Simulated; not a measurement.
# NaBr (singlet): inputs that go wrong at distance Br1–Na2 = 2.255 Å

2 inputs are run for NaBr (singlet) as typed; the log has to tell whether the result can be used and what must change.

The runs use an electronic-structure code, Gaussian basis; the settings change from run to run.

54 further runs of the same task are left out: 33 for a known fault of the program, 19 that didn't finish, 2 set aside as unsound or not needed. Runs told in other sessions of the task aren't counted.

## Step 1: The system

The geometry derives from a PBE0/def2-TZVP stationary point (not a proven minimum). One bond is set to the value named and the two fragments are kept rigid. No spin-orbit coupling is included. The filled d shell of Br may be among the frozen orbitals whatever the setting's name suggests.

2 atoms, charge 0, spin multiplicity 1.

Atoms are counted from 1 here; the program's logs count them from 0.

Bond lengths: Br1–Na2 2.255 Å.

## Step 2: Try 1

File in.yaml:

```yaml
crystal:
  periodic: [false, false, false]
  atoms:
    - {symbol: Br, position_ang: [0.000000, 0.000000, 0.000000]}
    - {symbol: Na, position_ang: [0.000000, 0.000000, 2.255000]}
basis:
  gaussian: {orbitals: cc-pVDZ}
hamiltonian: {xc: r2scan}
correlation: {method: sc_nevpt2, electrons: valence, active_space: {window: {electrons: 2, orbitals: 2}}}
```

Command:

```sh
$ dft run in.yaml --threads 1 --pin off --events-out ev --progress --plain --max-ram 2393MiB
```

The log of the run:

```text
Error: invalid value for `correlation.active_space`: it starts from restricted Hartree–Fock orbitals; set hamiltonian.xc: hf without magnetization.spin_polarized
```

Wall time 0.03 s (1 thread of INTEL XEON PLATINUM 8581C at 2.10GHz, shared host).

**Diagnosis.** The run was refused. An active space is asked on a functional's orbitals. To mend it, start from Hartree-Fock.

## Step 3: Try 2

File in.yaml:

```yaml
crystal:
  periodic: [false, false, false]
  atoms:
    - {symbol: Br, position_ang: [0.000000, 0.300000, 2.555000]}
    - {symbol: Na, position_ang: [0.000000, 0.000000, 2.255000]}
basis:
  gaussian: {orbitals: def2-SVP}
correlation: {method: fic_mrcisd_q_relaxed, electrons: outside_noble_gas, active_space: {window: {electrons: 6, orbitals: 5}, states: [{multiplicity: 1, weights: [0.5, 1, 0.5, 1]}]}}
accuracy: high
scf: {lower_state_search: off}
```

The command is unchanged.

The log of the run (excerpt; [...] marks lines left out):

```text
Functional definition: HF
  name "HF"
  cite "Fock, Z. Phys. 61, 126 (1930) doi:10.1007/BF01340294"
  parent pbe
[...]
740 factors; integrals over basis functions are off by at most 4.5e-9 eV
[...]
mean field -73010.28598783 eV, -2683.0785219035 hartree, gradient 1.5e-8 eV, S^2 0.000000; 0 other end points of the search recorded, 0 dependent functions left out
reference -73010.28598783 eV, -2683.0785219035 hartree; 23, 23 occupied and 24, 24 virtual orbitals, 740 factors
state -73010.03993815 eV, -2683.0694797445 hartree
state -73008.42645259 eV, -2683.0101852439 hartree
state -73008.42144621 eV, -2683.0100012628 hartree
state -73004.39770544 eV, -2682.8621315168 hartree
contracted CI cycle   1: correlation 0.00000000 eV, 0.0000000000 hartree, residual 1.33e1 eV
contracted CI cycle   2: correlation -2.87426449 eV, -0.1056272719 hartree, residual 2.63e0 eV
[...]
contracted CI cycle  74: correlation -2.11985255 eV, -0.0779031442 hartree, residual 2.61e-5 eV
contracted CI cycle  75: correlation -2.11985255 eV, -0.0779031442 hartree, residual 4.76e-6 eV
contracted CI cycle  76: correlation -2.11985255 eV, -0.0779031442 hartree, residual 1.97e-6 eV
contracted CI cycle  77: correlation -2.11985255 eV, -0.0779031442 hartree, residual 2.25e-6 eV
contracted CI cycle  78: correlation -2.11985255 eV, -0.0779031442 hartree, residual 2.82e-6 eV
contracted CI cycle  79: correlation -2.11985255 eV, -0.0779031442 hartree, residual 1.60e-6 eV
contracted CI cycle  80: correlation -2.11985255 eV, -0.0779031442 hartree, residual 4.84e-7 eV
state -73004.39768566 eV, -2682.8621307898 hartree; corrected -73006.61174374 eV, -2682.9434959235 hartree
WARN: the results are in doubt because the cores aren't held out of the active space
Total energy: -73009.93710060 eV, -2683.0657005341 hartree
In doubt: the cores aren't held out of the active space
Checks for a lower state left out: stability, starts, cluster_reference, orbital_swaps, neighbouring_geometries, increment
```

Wall time 10 s (1 thread of INTEL XEON PLATINUM 8581C at 2.10GHz, shared host).

What is wrong: The run converged, which proves nothing about the input. One atom lies on top of another. The shortest distance is 0.42 Å, against 2.25 Å in the geometry of step 1. Its energy belongs to another geometry. Cure: restore its position.

## Step 4: How the runs ended

| try | level | ended | cause | time |
| --- | --- | --- | --- | --- |
| 1 | NEVPT2(2,2)/cc-pVDZ | refused | an active space is asked on a functional's orbitals | 0.03 s |
| 2 | MRCISD+Q(relaxed)(6,5)/def2-SVP | converged | one atom lies on top of another | 10 s |

1 refused, 1 converged. The input that converges on a wrong geometry or spin is the dangerous one: no error points at it, so geometry and ⟨S²⟩ have to be checked.

Hardware used for the timed run behind this: one thread of Intel Xeon Platinum 8581C. The machine was shared, and the program was a development build.
